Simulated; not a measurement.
# An interface of Fe on GaAs, part 3 of 3

Aim: for GaAs, strain Fe to the base's plane, then build the interface, and read its line-up and energy.

DFT r2SCAN, scalar-relativistic, plane waves, PAW.

### 10 The interface relaxed

Contents of input.yaml:

```yaml
crystal:
  lattice:
    - [4.0065530061, 0.0, 0.0]
    - [-2.0032765031, 3.4697766849, 0.0]
    - [0.0, 0.0, 16.1735748355]
  atoms:
    - { symbol: As, position: [1.0, 1.0, 0.0309146249] }
    - { symbol: Ga, position: [0.3333333333, 0.6666666667, 0.0814807005] }
    - { symbol: As, position: [1.3333333333, 1.6666666667, 0.2331789273] }
    - { symbol: Ga, position: [0.6666666667, 1.3333333333, 0.2837450029] }
    - { symbol: As, position: [1.6666666667, 2.3333333333, 0.4354432297] }
    - { symbol: Ga, position: [1.0, 2.0, 0.4860093053] }
    - { symbol: Fe, position: [1.0, 2.0, 0.6473836474], spin: 3.06 }
    - { symbol: Fe, position: [0.6667674188, 2.3332325812, 0.6989939971], spin: 3.06 }
    - { symbol: Fe, position: [0.3335348376, 2.6664651624, 0.7506043467], spin: 3.06 }
    - { symbol: Fe, position: [0.0003022564, 2.9996977436, 0.8022146964], spin: 3.06 }
    - { symbol: Fe, position: [-0.3329303247, 3.3329303247, 0.853825046], spin: 3.06 }
    - { symbol: Fe, position: [-0.6661629059, 3.6661629059, 0.9054353957], spin: 3.06 }
    - { symbol: Fe, position: [-0.9993954871, 3.9993954871, 0.9570457453], spin: 3.06 }
    - { symbol: Fe, position: [-1.3326280683, 4.3326280683, 1.008656095], spin: 3.06 }
basis:
  ecutwfc: 500
kpoints:
  mp_grid: { grid: [9, 9, 2] }
hamiltonian:
  xc: r2scan
scf:
  occupations: { method: gaussian, width: 0.1 }
output:
  forces: true
  stress: true
  eigenvalues: true
  populations: true
  write_density: true
  write_potential: true
  elf: true
  volumetric_format: npy
magnetization:
  spin_polarized: true
relax:
  adjacent_minimum: "off"
  f_tol: 0.02
  max_steps: 70
  cell: { fix: [a, b, gamma, alpha, beta], stress_tol: 0.15 }
```

The run is started by

```sh
$ dft run input.yaml --threads 8 --pin off --max-ram 20480MiB --backend cpu --events-out ev --progress --plain --runs-dir out
```

The log of the run:

```text
Warning: RAYON_NUM_THREADS=8 ignored (pool sized by the plan → 8); use --threads N
Engine: dft, x86_64-unknown-linux-gnu
Pseudopotentials: kind: paw
Pseudopotential: As, paw, valence charge 15, recommended cutoff 500 eV (meta_gga), As.paw
Pseudopotential: Ga, paw, valence charge 13, recommended cutoff 500 eV (meta_gga), Ga.paw
Pseudopotential: Fe, paw, valence charge 16, recommended cutoff 500 eV (meta_gga), Fe.paw
Functional definition: r2SCAN
  parameter k0 = 0.174
  parameter k1 = 0.065
  parameter a1 = 4.9479
  exchange = r2scan_x(k0 = k0, k1 = k1, a1 = a1)
  correlation = r2scan_c
Crystal: 14 atoms, lattice volume = 224.843 Å³
Basis set: ecut = 500 eV, 5777 PW (Γ), exchange–correlation on 120×120×480 points (64 copies of the dense FFT grid, shifted against one another)
Bands: 142, of which v1, the nominal top of the filled ones, is band 106 counted from 1 (105 counted from 0)
Symmetry: 2 space group operations
Space group: Cm (ITA 8), of the structure as read, at distance tolerance 6.1e-5 Å
Magnetic group: BNS 8.32 (UNI 39), of the structure as read, at distance tolerance 6.1e-5 Å
k-points: 50 of 162 (time reversal used)
Non-local potential: As, projectors of the file, l = 0: 2, l = 1: 2, l = 2: 3, l = 3: 1
Non-local potential: Ga, projectors of the file, l = 0: 2, l = 1: 2, l = 2: 3, l = 3: 1
Non-local potential: Fe, projectors of the file, l = 0: 3, l = 1: 2, l = 2: 3, l = 3: 1
PAW form: soft (Blöchl's): semilocal exchange-correlation on the pseudo side does not see the compensation charge
PAW frozen core: As, regenerated for the run's functional (the file was generated under x = pbe(κ = 0.804, μ = 0.2195149727645171), c = pbe(β = 0.06672455060314922))
PAW frozen core: Ga, regenerated for the run's functional (the file was generated under x = pbe(κ = 0.804, μ = 0.2195149727645171), c = pbe(β = 0.06672455060314922))
PAW frozen core: Fe, regenerated for the run's functional (the file was generated under x = pbe(κ = 0.804, μ = 0.2195149727645171), c = pbe(β = 0.06672455060314922))
PAW one-centre angular grid: As, 590 points (default); XC on 160 Gauss nodes
PAW one-centre angular grid: Ga, 590 points (default); XC on 160 Gauss nodes
PAW one-centre angular grid: Fe, 590 points (default); XC on 160 Gauss nodes
Initial density: superposition of atomic densities (chi_scale 0.1, normalization cell)
Starting moments: Σ|m| = 24.48 μB on 8 of 14 sites
Initial wavefunctions: pseudopotential atomic-orbital guess
Functional: x = r2scan, c = r2scan; τ floored in thin density (d = 2e-4 eV/Å³)
SCF iter   1: F=—  HF=-61787.797826 eV  |F-HF|=—  |Δ(HF+E_count)|=         —  Δρ=5.68e-2 (↑2.81e-2 ↓5.68e-2)  dr2=3.93e1  dr2_τ=2.19e-1  dr2_m=1.29e0  M=21.590 μB ∫|m|=22.690 μB  β_m=1.00  ethr=3.10e-3  ⟨swp⟩=5.4  Hψ=65282  notcnv=0  defer=691
Mixer restart at iter 1: flushing history
preconditioner: auto → Kerker (q_TF=auto, 2.702 Å⁻¹)  [metal: Δε(μ)=0.000 eV  Ē_g=11.550 eV  σ=0.100 eV  W_gap=0.00  n_scr=78 (ndim 8)  ℏωp=26.9 eV  f_vac=0.057  D(μ)=9.20/eV (n_scr^D=80)]
spin=Collinear: Kerker preconditioning applied to the charge; magnetization (m = ρ↑ − ρ↓) channel mixes plain (no charge-response kernel on spin).
SCF iter   2: F=—  HF=-61794.691273 eV  |F-HF|=—  |Δ(HF+E_count)|=    6.89e0  Δρ=2.87e-2 (↑1.97e-2 ↓2.87e-2)  dr2=4.46e1  dr2_τ=2.17e-2  dr2_m=1.11e-1  M=20.772 μB ∫|m|=22.791 μB  β_m=1.00  ethr=3.10e-3  ⟨swp⟩=3.0  Hψ=30114  notcnv=0  defer=1940  κ⁻¹=1.0e0(r=1)
SCF iter   3: F=—  HF=-61794.982439 eV  |F-HF|=—  |Δ(HF+E_count)|=   2.91e-1  Δρ=2.86e-2 (↑1.94e-2 ↓2.86e-2)  dr2=4.48e1  dr2_τ=2.04e-2  dr2_m=1.09e-1  M=20.733 μB ∫|m|=22.767 μB  β_m=1.00  ethr=3.10e-3  ⟨swp⟩=1.0  Hψ=16224  notcnv=0  defer=1940  κ⁻¹=6.8e-4(r=2)
SCF iter   4: F=—  HF=-61788.405215 eV  |F-HF|=—  |Δ(HF+E_count)|=    6.58e0  Δρ=3.89e-2 (↑2.18e-2 ↓3.89e-2)  dr2=4.94e1  dr2_τ=3.34e-2  dr2_m=2.87e-1  M=21.139 μB ∫|m|=23.127 μB  β_m=1.00  ethr=3.10e-3  ⟨swp⟩=2.2  Hψ=23142  notcnv=0  defer=1965  κ⁻¹=6.6e-4(r=3)
SCF iter   5: F=—  HF=-61802.404284 eV  |F-HF|=—  |Δ(HF+E_count)|=    1.40e1  Δρ=1.84e-2 (↑1.47e-2 ↓1.84e-2)  dr2=4.67e0  dr2_τ=2.60e-2  dr2_m=1.70e-1  M=18.702 μB ∫|m|=20.576 μB  β_m=1.00  ethr=3.10e-3  ⟨swp⟩=4.8  Hψ=37888  notcnv=0  defer=1914  κ⁻¹=8.3e-5(r=4)
SCF iter   6: F=—  HF=-61803.541403 eV  |F-HF|=—  |Δ(HF+E_count)|=    1.14e0  Δρ=1.38e-2 (↑8.76e-3 ↓1.38e-2)  dr2=2.21e0  dr2_τ=8.92e-3  dr2_m=2.64e-2  M=18.446 μB ∫|m|=20.820 μB  β_m=1.00  ethr=2.20e-3  ⟨swp⟩=3.0  Hψ=23392  notcnv=0  defer=1930  κ⁻¹=6.9e-5(r=5)
SCF iter   7: F=—  HF=-61804.003125 eV  |F-HF|=—  |Δ(HF+E_count)|=         —  Δρ=1.53e-2 (↑5.89e-3 ↓1.53e-2)  dr2=1.69e0  dr2_τ=5.54e-3  dr2_m=1.28e-1  M=18.530 μB ∫|m|=21.194 μB  β_m=1.00  ethr=1.04e-3  ⟨swp⟩=3.4  Hψ=23400  notcnv=0  defer=1930  κ⁻¹=6.9e-5(r=5)
SCF iter   8: F=—  HF=-61803.990957 eV  |F-HF|=—  |Δ(HF+E_count)|=   1.22e-2  Δρ=1.05e-2 (↑4.61e-3 ↓1.05e-2)  dr2=1.18e0  dr2_τ=3.70e-3  dr2_m=5.19e-2  M=18.637 μB ∫|m|=21.272 μB  β_m=1.00  ethr=7.95e-4  ⟨swp⟩=2.0  Hψ=16527  notcnv=0  defer=1931  κ⁻¹=4.7e-5(r=6)
SCF iter   9: F=—  HF=-61803.926772 eV  |F-HF|=—  |Δ(HF+E_count)|=   6.42e-2  Δρ=3.35e-3 (↑3.35e-3 ↓2.54e-3)  dr2=1.77e-1  dr2_τ=4.88e-4  dr2_m=3.98e-3  M=18.867 μB ∫|m|=21.400 μB  β_m=1.00  ethr=5.55e-4  ⟨swp⟩=2.7  Hψ=24036  notcnv=0  defer=1929  κ⁻¹=3.8e-5(r=7)
SCF iter  10: F=—  HF=-61804.040644 eV  |F-HF|=—  |Δ(HF+E_count)|=         —  Δρ=3.72e-3 (↑1.85e-3 ↓3.72e-3)  dr2=9.65e-2  dr2_τ=4.60e-4  dr2_m=3.07e-3  M=18.979 μB ∫|m|=21.518 μB  β_m=1.00  ethr=8.33e-5  ⟨swp⟩=2.1  Hψ=27957  notcnv=0  defer=1934  κ⁻¹=3.8e-5(r=7)
SCF iter  11: F=—  HF=-61804.062616 eV  |F-HF|=—  |Δ(HF+E_count)|=   2.20e-2  Δρ=2.76e-3 (↑1.41e-3 ↓2.76e-3)  dr2=6.97e-2  dr2_τ=2.86e-4  dr2_m=1.94e-3  M=18.993 μB ∫|m|=21.557 μB  β_m=1.00  ethr=4.55e-5  ⟨swp⟩=1.5  Hψ=15209  notcnv=0  defer=1934  κ⁻¹=3.5e-5(r=8)
SCF iter  12: F=—  HF=-61804.056573 eV  |F-HF|=—  |Δ(HF+E_count)|=   6.04e-3  Δρ=1.21e-3 (↑9.49e-4 ↓1.21e-3)  dr2=1.90e-2  dr2_τ=7.74e-5  dr2_m=5.29e-4  M=19.043 μB ∫|m|=21.646 μB  β_m=1.00  ethr=3.29e-5  ⟨swp⟩=2.0  Hψ=22413  notcnv=0  defer=1934  κ⁻¹=1.1e-5(r=8)
SCF iter  13: F=—  HF=-61804.053909 eV  |F-HF|=—  |Δ(HF+E_count)|=   2.66e-3  Δρ=9.13e-4 (↑6.69e-4 ↓9.13e-4)  dr2=7.41e-3  dr2_τ=2.60e-5  dr2_m=1.93e-4  M=19.060 μB ∫|m|=21.665 μB  β_m=1.00  ethr=8.96e-6  ⟨swp⟩=1.3  Hψ=14810  notcnv=0  defer=1934  κ⁻¹=9.5e-6(r=8)
SCF iter  14: F=—  HF=-61804.067669 eV  |F-HF|=—  |Δ(HF+E_count)|=   1.38e-2  Δρ=5.18e-4 (↑4.05e-4 ↓5.18e-4)  dr2=2.69e-3  dr2_τ=1.06e-5  dr2_m=7.75e-5  M=19.036 μB ∫|m|=21.633 μB  β_m=1.00  ethr=3.50e-6  ⟨swp⟩=2.0  Hψ=24823  notcnv=0  defer=1934  κ⁻¹=5.9e-6(r=8)
SCF iter  15: F=—  HF=-61804.069506 eV  |F-HF|=—  |Δ(HF+E_count)|=   1.84e-3  Δρ=4.04e-4 (↑2.88e-4 ↓4.04e-4)  dr2=1.62e-3  dr2_τ=7.03e-6  dr2_m=3.17e-5  M=19.032 μB ∫|m|=21.627 μB  β_m=1.00  ethr=1.27e-6  ⟨swp⟩=2.0  Hψ=21807  notcnv=0  defer=1934  κ⁻¹=4.6e-5(r=8)
SCF iter  16: F=—  HF=-61804.069808 eV  |F-HF|=—  |Δ(HF+E_count)|=   3.02e-4  Δρ=2.28e-4 (↑2.15e-4 ↓2.28e-4)  dr2=6.93e-4  dr2_τ=2.27e-6  dr2_m=1.21e-5  M=19.031 μB ∫|m|=21.622 μB  β_m=1.00  ethr=7.66e-7  ⟨swp⟩=2.0  Hψ=25012  notcnv=0  defer=1934  κ⁻¹=5.2e-5(r=8)
SCF iter  17: F=—  HF=-61804.069943 eV  |F-HF|=—  |Δ(HF+E_count)|=   1.34e-4  Δρ=1.93e-4 (↑1.87e-4 ↓1.93e-4)  dr2=4.45e-4  dr2_τ=1.26e-6  dr2_m=1.45e-6  M=19.029 μB ∫|m|=21.619 μB  β_m=1.00  ethr=3.27e-7  ⟨swp⟩=1.3  Hψ=14530  notcnv=0  defer=1934  κ⁻¹=2.0e-5(r=8)
SCF iter  18: F=—  HF=-61804.070087 eV  |F-HF|=—  |Δ(HF+E_count)|=   1.45e-4  Δρ=1.23e-4 (↑9.58e-5 ↓1.23e-4)  dr2=1.66e-4  dr2_τ=6.98e-7  dr2_m=4.97e-6  M=19.027 μB ∫|m|=21.618 μB  β_m=1.00  ethr=2.10e-7  ⟨swp⟩=2.0  Hψ=24852  notcnv=0  defer=1934  κ⁻¹=1.7e-4(r=8)
SCF iter  19: F=—  HF=-61804.070077 eV  |F-HF|=—  |Δ(HF+E_count)|=   1.04e-5  Δρ=8.14e-5 (↑6.86e-5 ↓8.14e-5)  dr2=6.94e-5  dr2_τ=2.95e-7  dr2_m=1.66e-6  M=19.023 μB ∫|m|=21.614 μB  β_m=1.00  ethr=7.81e-8  ⟨swp⟩=2.0  Hψ=24853  notcnv=0  defer=1934  κ⁻¹=5.0e-4(r=8)
SCF iter  20: F=—  HF=-61804.070104 eV  |F-HF|=—  |Δ(HF+E_count)|=   2.68e-5  Δρ=5.22e-5 (↑4.95e-5 ↓5.22e-5)  dr2=3.58e-5  dr2_τ=1.36e-7  dr2_m=2.19e-7  M=19.022 μB ∫|m|=21.611 μB  β_m=1.00  ethr=3.27e-8  ⟨swp⟩=2.0  Hψ=24406  notcnv=0  defer=1934  κ⁻¹=3.3e-4(r=8)
SCF iter  21: F=—  HF=-61804.070137 eV  |F-HF|=—  |Δ(HF+E_count)|=   3.35e-5  Δρ=3.57e-5 (↑3.24e-5 ↓3.57e-5)  dr2=2.04e-5  dr2_τ=5.10e-8  dr2_m=2.40e-7  M=19.021 μB ∫|m|=21.610 μB  β_m=1.00  ethr=1.69e-8  ⟨swp⟩=2.0  Hψ=24821  notcnv=0  defer=1934  κ⁻¹=1.2e-4(r=8)
SCF iter  22: F=—  HF=-61804.070146 eV  |F-HF|=—  |Δ(HF+E_count)|=   9.00e-6  Δρ=3.30e-5 (↑2.78e-5 ↓3.30e-5)  dr2=1.01e-5  dr2_τ=4.04e-8  dr2_m=5.37e-8  M=19.022 μB ∫|m|=21.612 μB  β_m=1.00  ethr=9.61e-9  ⟨swp⟩=2.0  Hψ=17970  notcnv=0  defer=1934  κ⁻¹=1.0e-3(r=8)
SCF iter  23: F=—  HF=-61804.070151 eV  |F-HF|=—  |Δ(HF+E_count)|=   4.65e-6  Δρ=1.55e-5 (↑1.41e-5 ↓1.55e-5)  dr2=3.46e-6  dr2_τ=1.28e-8  dr2_m=3.73e-8  M=19.021 μB ∫|m|=21.612 μB  β_m=1.00  ethr=4.79e-9  ⟨swp⟩=2.0  Hψ=24790  notcnv=0  defer=1934  κ⁻¹=4.5e-4(r=8)
SCF iter  24: F=—  HF=-61804.070151 eV  |F-HF|=—  |Δ(HF+E_count)|=   2.48e-7  Δρ=1.16e-5 (↑8.59e-6 ↓1.16e-5)  dr2=1.19e-6  dr2_τ=5.74e-9  dr2_m=1.92e-8  M=19.021 μB ∫|m|=21.612 μB  β_m=1.00  ethr=1.63e-9  ⟨swp⟩=2.0  Hψ=24819  notcnv=0  defer=1934  κ⁻¹=3.0e-4(r=8)
SCF iter  25: F=—  HF=-61804.070151 eV  |F-HF|=—  |Δ(HF+E_count)|=   2.32e-7  Δρ=9.37e-6 (↑7.32e-6 ↓9.37e-6)  dr2=8.27e-7  dr2_τ=2.84e-9  dr2_m=6.27e-9  M=19.021 μB ∫|m|=21.612 μB  β_m=1.00  ethr=5.59e-10  ⟨swp⟩=2.0  Hψ=21514  notcnv=0  defer=1934  κ⁻¹=1.8e-4(r=8)
SCF iter  26: F=—  HF=-61804.070151 eV  |F-HF|=—  |Δ(HF+E_count)|=   1.86e-7  Δρ=6.85e-6 (↑5.28e-6 ↓6.85e-6)  dr2=5.48e-7  dr2_τ=1.92e-9  dr2_m=5.25e-9  M=19.021 μB ∫|m|=21.612 μB  β_m=1.00  ethr=3.90e-10  ⟨swp⟩=2.0  Hψ=14383  notcnv=0  defer=1934  κ⁻¹=2.7e-4(r=8)
SCF iter  27: F=—  HF=-61804.070151 eV  |F-HF|=—  |Δ(HF+E_count)|=   1.80e-7  Δρ=4.84e-6 (↑4.07e-6 ↓4.84e-6)  dr2=2.33e-7  dr2_τ=9.18e-10  dr2_m=1.30e-9  M=19.021 μB ∫|m|=21.612 μB  β_m=1.00  ethr=2.59e-10  ⟨swp⟩=2.0  Hψ=20754  notcnv=0  defer=1934  κ⁻¹=1.3e-4(r=8)
SCF iter  28: F=—  HF=-61804.070151 eV  |F-HF|=—  |Δ(HF+E_count)|=   6.62e-8  Δρ=3.29e-6 (↑2.54e-6 ↓3.29e-6)  dr2=1.49e-7  dr2_τ=4.38e-10  dr2_m=9.94e-10  M=19.021 μB ∫|m|=21.612 μB  β_m=1.00  ethr=1.10e-10  ⟨swp⟩=2.0  Hψ=24693  notcnv=0  defer=1934  κ⁻¹=1.0e-4(r=8)
SCF iter  29: F=-61804.070151 eV  HF=-61804.070151 eV  |F-HF|=2.87e-8  |Δ(HF+E_count)|=   4.11e-8  Δρ=3.83e-6 (↑1.95e-6 ↓3.83e-6)  dr2=6.94e-8  dr2_τ=4.02e-10  dr2_m=3.75e-9  M=19.021 μB ∫|m|=21.612 μB  ethr=4.72e-11  ⟨swp⟩=15.6  Hψ=134738  notcnv=0
SCF 1 converged in 29 iterations: F = -61804.070151 eV  dr2 = 6.94e-8
relax step   1: F+E_penalty+E_count = -61804.07015130 eV  Δ(F+E_penalty+E_count) = +0.000e0 eV  max|allowed force component| = 2.262e2 eV/Å  Δτ_max = 0.0000 Å  P = +68.844 GPa  Ω = 224.843 Å³  fix = [a, b, alpha, beta, gamma]  reactions: a +7.188, b +7.188 GPa; alpha -0.396, beta +0.396, gamma -4.105 GPa/rad  (29 SCF iters, dr2 threshold 1.00e-7 eV, accepted)
[... from here on, the SCF cycles and remarks between the steps are left out ...]
relax step   2: F+E_penalty+E_count = -61842.01506240 eV  Δ(F+E_penalty+E_count) = -3.794e1 eV  max|allowed force component| = 3.336e1 eV/Å  Δτ_max = 0.1945 Å  P = +17.433 GPa  Ω = 226.297 Å³  energy of the carried Pulay correction = -7.135e-3 eV  fix = [a, b, alpha, beta, gamma]  reactions: a +5.854, b +5.854 GPa; alpha -0.074, beta +0.074, gamma -3.606 GPa/rad  (34 SCF iters, dr2 threshold 1.40e-6 eV, accepted)
relax step   3: F+E_penalty+E_count = -61844.88796500 eV  Δ(F+E_penalty+E_count) = -2.873e0 eV  max|allowed force component| = 2.265e1 eV/Å  Δτ_max = 0.1335 Å  P = +10.164 GPa  Ω = 237.254 Å³  energy of the carried Pulay correction = -5.944e-2 eV  fix = [a, b, alpha, beta, gamma]  reactions: a +3.141, b +3.141 GPa; alpha -0.032, beta +0.032, gamma -2.022 GPa/rad  (23 SCF iters, dr2 threshold 1.40e-6 eV, accepted)
relax step   4: F+E_penalty+E_count = -61847.66660291 eV  Δ(F+E_penalty+E_count) = -2.779e0 eV  max|allowed force component| = 1.265e1 eV/Å  Δτ_max = 0.1949 Å  P = +4.538 GPa  Ω = 243.842 Å³  energy of the carried Pulay correction = -8.972e-2 eV  fix = [a, b, alpha, beta, gamma]  reactions: a +1.403, b +1.403 GPa; alpha +0.016, beta -0.016, gamma -0.967 GPa/rad  (21 SCF iters, dr2 threshold 1.40e-6 eV, accepted)
relax step   5: F+E_penalty+E_count = -61849.38235009 eV  Δ(F+E_penalty+E_count) = -1.716e0 eV  max|allowed force component| = 7.431e0 eV/Å  Δτ_max = 0.2000 Å  P = +3.016 GPa  Ω = 242.183 Å³  energy of the carried Pulay correction = -8.218e-2 eV  fix = [a, b, alpha, beta, gamma]  reactions: a +1.201, b +1.201 GPa; alpha +0.047, beta -0.047, gamma -0.756 GPa/rad  (24 SCF iters, dr2 threshold 1.40e-6 eV, accepted)
relax step   6: F+E_penalty+E_count = -61850.46729582 eV  Δ(F+E_penalty+E_count) = -1.085e0 eV  max|allowed force component| = 2.640e0 eV/Å  Δτ_max = 0.2000 Å  P = +1.502 GPa  Ω = 241.579 Å³  energy of the carried Pulay correction = -7.942e-2 eV  fix = [a, b, alpha, beta, gamma]  reactions: a +0.934, b +0.934 GPa; alpha +0.023, beta -0.023, gamma -0.611 GPa/rad  (20 SCF iters, dr2 threshold 1.40e-6 eV, accepted)
relax step   7: F+E_penalty+E_count = -61850.71733713 eV  Δ(F+E_penalty+E_count) = -2.500e-1 eV  max|allowed force component| = 6.987e-1 eV/Å  Δτ_max = 0.2000 Å  P = +0.746 GPa  Ω = 239.572 Å³  energy of the carried Pulay correction = -7.019e-2 eV  fix = [a, b, alpha, beta, gamma]  reactions: a +0.648, b +0.648 GPa; alpha +0.047, beta -0.047, gamma -0.413 GPa/rad  (20 SCF iters, dr2 threshold 1.40e-6 eV, accepted)
relax step   8: F+E_penalty+E_count = -61850.79637042 eV  Δ(F+E_penalty+E_count) = -7.903e-2 eV  max|allowed force component| = 2.029e-1 eV/Å  Δτ_max = 0.1022 Å  P = +0.478 GPa  Ω = 241.477 Å³  energy of the carried Pulay correction = -7.895e-2 eV  fix = [a, b, alpha, beta, gamma]  reactions: a +0.612, b +0.612 GPa; alpha +0.056, beta -0.056, gamma -0.373 GPa/rad  (21 SCF iters, dr2 threshold 1.40e-6 eV, accepted)
relax step   9: F+E_penalty+E_count = -61850.80027360 eV  Δ(F+E_penalty+E_count) = -3.903e-3 eV  max|allowed force component| = 4.992e-2 eV/Å  Δτ_max = 0.0212 Å  P = +0.385 GPa  Ω = 241.568 Å³  energy of the carried Pulay correction = -7.937e-2 eV  fix = [a, b, alpha, beta, gamma]  reactions: a +0.561, b +0.561 GPa; alpha +0.071, beta -0.071, gamma -0.345 GPa/rad  (14 SCF iters, dr2 threshold 1.40e-6 eV, accepted)
relax step  10: F+E_penalty+E_count = -61850.80072036 eV  Δ(F+E_penalty+E_count) = -4.468e-4 eV  max|allowed force component| = 1.385e-2 eV/Å  Δτ_max = 0.0277 Å  P = +0.392 GPa  Ω = 241.591 Å³  energy of the carried Pulay correction = -7.947e-2 eV  fix = [a, b, alpha, beta, gamma]  reactions: a +0.575, b +0.575 GPa; alpha +0.130, beta -0.130, gamma -0.366 GPa/rad  (23 SCF iters, dr2 threshold 1.56e-7 eV, accepted)
Crystal: 14 atoms, lattice volume = 241.615 Å³
iter 1 solved again at ethr=4.72e-6 eV; its pass at ethr=3.10e-3 eV (dr2=1.00e-2 eV) is discarded
SCF iter   1: F=—  HF=-61850.578506 eV  |F-HF|=—  |Δ(HF+E_count)|=         —  Δρ=3.04e-3 (↑1.83e-3 ↓3.04e-3)  dr2=9.87e-3  dr2_τ=7.84e-2  dr2_m=6.51e-3  M=21.419 μB ∫|m|=23.968 μB  β_m=1.00  ethr=4.72e-6  ⟨swp⟩=2.2  Hψ=59809  notcnv=0
preconditioner: auto → Kerker (q_TF=auto, 2.197 Å⁻¹)  [metal: Δε(μ)=0.003 eV  Ē_g=11.249 eV  σ=0.100 eV  W_gap=0.01  n_scr=54 (ndim 8)  ℏωp=25.9 eV  f_vac=0.095  D(μ)=7.92/eV (n_scr^D=66)]
spin=Collinear: Kerker preconditioning applied to the charge; magnetization (m = ρ↑ − ρ↓) channel mixes plain (no charge-response kernel on spin).
SCF iter   2: F=—  HF=-61850.798901 eV  |F-HF|=—  |Δ(HF+E_count)|=   2.20e-1  Δρ=1.26e-3 (↑1.10e-3 ↓1.26e-3)  dr2=4.99e-3  dr2_τ=1.62e-4  dr2_m=8.92e-5  M=21.419 μB ∫|m|=23.966 μB  β_m=1.00  ethr=4.65e-6  ⟨swp⟩=2.7  Hψ=29091  notcnv=0  κ⁻¹=1.0e0(r=1)
SCF iter   3: F=—  HF=-61850.800195 eV  |F-HF|=—  |Δ(HF+E_count)|=   1.29e-3  Δρ=8.75e-4 (↑8.47e-4 ↓8.75e-4)  dr2=3.06e-3  dr2_τ=2.36e-5  dr2_m=6.11e-6  M=21.419 μB ∫|m|=23.966 μB  β_m=1.00  ethr=2.35e-6  ⟨swp⟩=1.0  Hψ=14203  notcnv=0  κ⁻¹=4.5e-3(r=2)
SCF iter   4: F=—  HF=-61850.801405 eV  |F-HF|=—  |Δ(HF+E_count)|=   1.21e-3  Δρ=2.42e-4 (↑2.42e-4 ↓2.14e-4)  dr2=4.72e-4  dr2_τ=3.55e-6  dr2_m=4.34e-6  M=21.420 μB ∫|m|=23.967 μB  β_m=1.00  ethr=1.44e-6  ⟨swp⟩=2.2  Hψ=19853  notcnv=0  κ⁻¹=1.1e-3(r=3)
SCF iter   5: F=—  HF=-61850.801569 eV  |F-HF|=—  |Δ(HF+E_count)|=   1.64e-4  Δρ=1.50e-4 (↑1.50e-4 ↓1.44e-4)  dr2=1.27e-4  dr2_τ=8.64e-7  dr2_m=4.75e-7  M=21.420 μB ∫|m|=23.967 μB  β_m=1.00  ethr=2.23e-7  ⟨swp⟩=2.0  Hψ=19706  notcnv=0  κ⁻¹=1.9e-4(r=4)
SCF iter   6: F=—  HF=-61850.801590 eV  |F-HF|=—  |Δ(HF+E_count)|=   2.12e-5  Δρ=5.84e-5 (↑5.44e-5 ↓5.84e-5)  dr2=2.72e-5  dr2_τ=1.64e-7  dr2_m=7.96e-7  M=21.420 μB ∫|m|=23.967 μB  β_m=1.00  ethr=5.98e-8  ⟨swp⟩=2.0  Hψ=21528  notcnv=0  κ⁻¹=4.1e-5(r=5)
```

It took 83 min on 8 threads of Intel Xeon at 2.50GHz (Skylake/Cascade Lake), shared host.

The run hit its time limit, so its numbers aren't used.

### 11 Summary of results

What follows sums up all 3 parts.

| quantity | value |
| --- | --- |
| strain of the film in the plane (xx, yy) | -1.2 %, -1.2 % |
| strain energy of the film | 4 meV/atom |

Other magnetic orders or occupations could lie lower; they were not searched in full.
